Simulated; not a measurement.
**The first electron to leave Ar⁷⁺**

Ar⁷⁺ stands in [Ne] 3s1. From which sub-shell is an electron easiest to take? Each removal is a run of its own. The parent's configuration is the lowest that an earlier search found at this level.

Program: a radial shooting solver on a logarithmic mesh, Libxc functionals. Level of theory: non-relativistic Kohn-Sham, PBE, spin-polarised, spherical densities, point nucleus; open shells are filled with parallel spins first. These are calculated values, not measurements, unless marked.

**1. Starting point**

| Item | Value |
| --- | --- |
| element | argon (Z = 18) |
| charge | +7 |
| electrons | 11 |
| configuration | [Ne] 3s1 |

Outer shells as boxes (Hund's rule):

Ar⁷⁺
```
[Ne] core
3s [↑ ]
```

In the logs a row gives level, spin channel, occupation and eigenvalue; Etot, Ekin, Encl (electron-nucleus), Eh (Hartree) and Exc are energies, all in hartree; err is the last residual, it the number of iterations.

**2. The parent, Ar⁷⁺**

From an earlier run at this level the parent has E = -511.435717 hartree and these outer levels (eV):

```
  level  occupation  energy (eV)
  1s up           1      -3253.0
1s down           1      -3252.6
  2s up           1      -432.75
2s down           1      -432.09
  2p up           3      -368.74
2p down           3      -368.14
  3s up           1      -135.39
3s down           0      -131.10
```

**3. Remove 3s: [Ne]**

The run's settings:

```text
Z 18
configuration [Ne]
relativity non-relativistic
functional pbe,pbe
spin polarised
nucleus point
```

The program printed:

```text
1s      1   1.0000        -120.59629645
2s      1   1.0000         -16.85580998
2p      1   3.0000         -14.51437423
1s      2   1.0000        -120.59629645
2s      2   1.0000         -16.85580998
2p      2   3.0000         -14.51437423
Etot -506.14695027258813
Ekin 505.76586528143326
Encl -1137.3832088815432
Eh 151.85879065291817
Exc -26.388397325396355
err 2.1184583015197463e-09
it 14
```

E − E(parent) = 143.91 eV.

**4. Remove 2p: [He] 2s2 2p5 3s1**

The run's settings:

```text
Z 18
configuration [He] 2s2 2p5 3s1
relativity non-relativistic
functional pbe,pbe
spin polarised
nucleus point
```

The program printed:

```text
1s      1   1.0000        -122.35490356
2s      1   1.0000         -17.96974618
2p      1   3.0000         -15.74412998
3s      1   1.0000          -5.97229145
1s      2   1.0000        -122.24849832
2s      2   1.0000         -17.77992241
2p      2   2.0000         -15.53123652
3s      2   0.0000          -5.77373067
Etot -496.91158438485274
Ekin 496.57148672973346
Encl -1107.9830704828846
Eh 139.55602456940025
Exc -25.056025201101875
err 3.5502851331381257e-09
it 13
```

E − E(parent) = 395.22 eV.

**5. Remove 2s: [He] 2s1 2p6 3s1**

The run's settings:

```text
Z 18
configuration [He] 2s1 2p6 3s1
relativity non-relativistic
functional pbe,pbe
spin polarised
nucleus point
```

The program printed:

```text
1s      1   1.0000        -122.10764677
2s      1   1.0000         -17.88755565
2p      1   3.0000         -15.60958592
3s      1   1.0000          -5.96099235
1s      2   1.0000        -121.99709402
2s      2   0.0000         -17.67508248
2p      2   3.0000         -15.42049161
3s      2   0.0000          -5.76054621
Etot -494.6602298388374
Ekin 494.3217956745277
Encl -1104.7992811003014
Eh 140.90185770001744
Exc -25.084602113081136
err 1.0378803109030664e-09
it 14
```

E − E(parent) = 456.48 eV.

**6. Remove 1s: 1s1 2s2 2p6 3s1**

The run's settings:

```text
Z 18
configuration 1s1 2s2 2p6 3s1
relativity non-relativistic
functional pbe,pbe
spin polarised
nucleus point
```

The program printed:

```text
1s      1   1.0000        -128.84060540
2s      1   1.0000         -18.50105191
2p      1   3.0000         -16.40272151
3s      1   1.0000          -6.06072907
1s      2   0.0000        -125.60520267
2s      2   1.0000         -18.30322861
2p      2   3.0000         -16.26225682
3s      2   0.0000          -5.85992625
Etot -388.49152483038625
Ekin 388.13353199371244
Encl -879.9016654339807
Eh 125.27982535515001
Exc -22.003216745267984
err 2.4425979426705275e-09
it 13
```

E − E(parent) = 3345.5 eV.

**7. Summary of results**

```
     case  final configuration  Δ-SCF (eV)  −ε of the level emptied (eV)
remove 3s                 [Ne]      143.91                        135.39
remove 2p     [He] 2s2 2p5 3s1      395.22                        368.14
remove 2s     [He] 2s1 2p6 3s1      456.48                        432.09
remove 1s      1s1 2s2 2p6 3s1      3345.5                        3252.6
```

The 3s electron leaves first, at 143.91 eV; the next cheapest, 2p, costs 395.22 eV. 3s is also the highest occupied level of the parent. NIST lists 143.46 eV (semi-empirical), between the same two configurations. 

Timing: 5 timed runs behind this needed 0.05 to 0.08 s of wall time each (median 0.06 s), on one thread (processor not recorded).
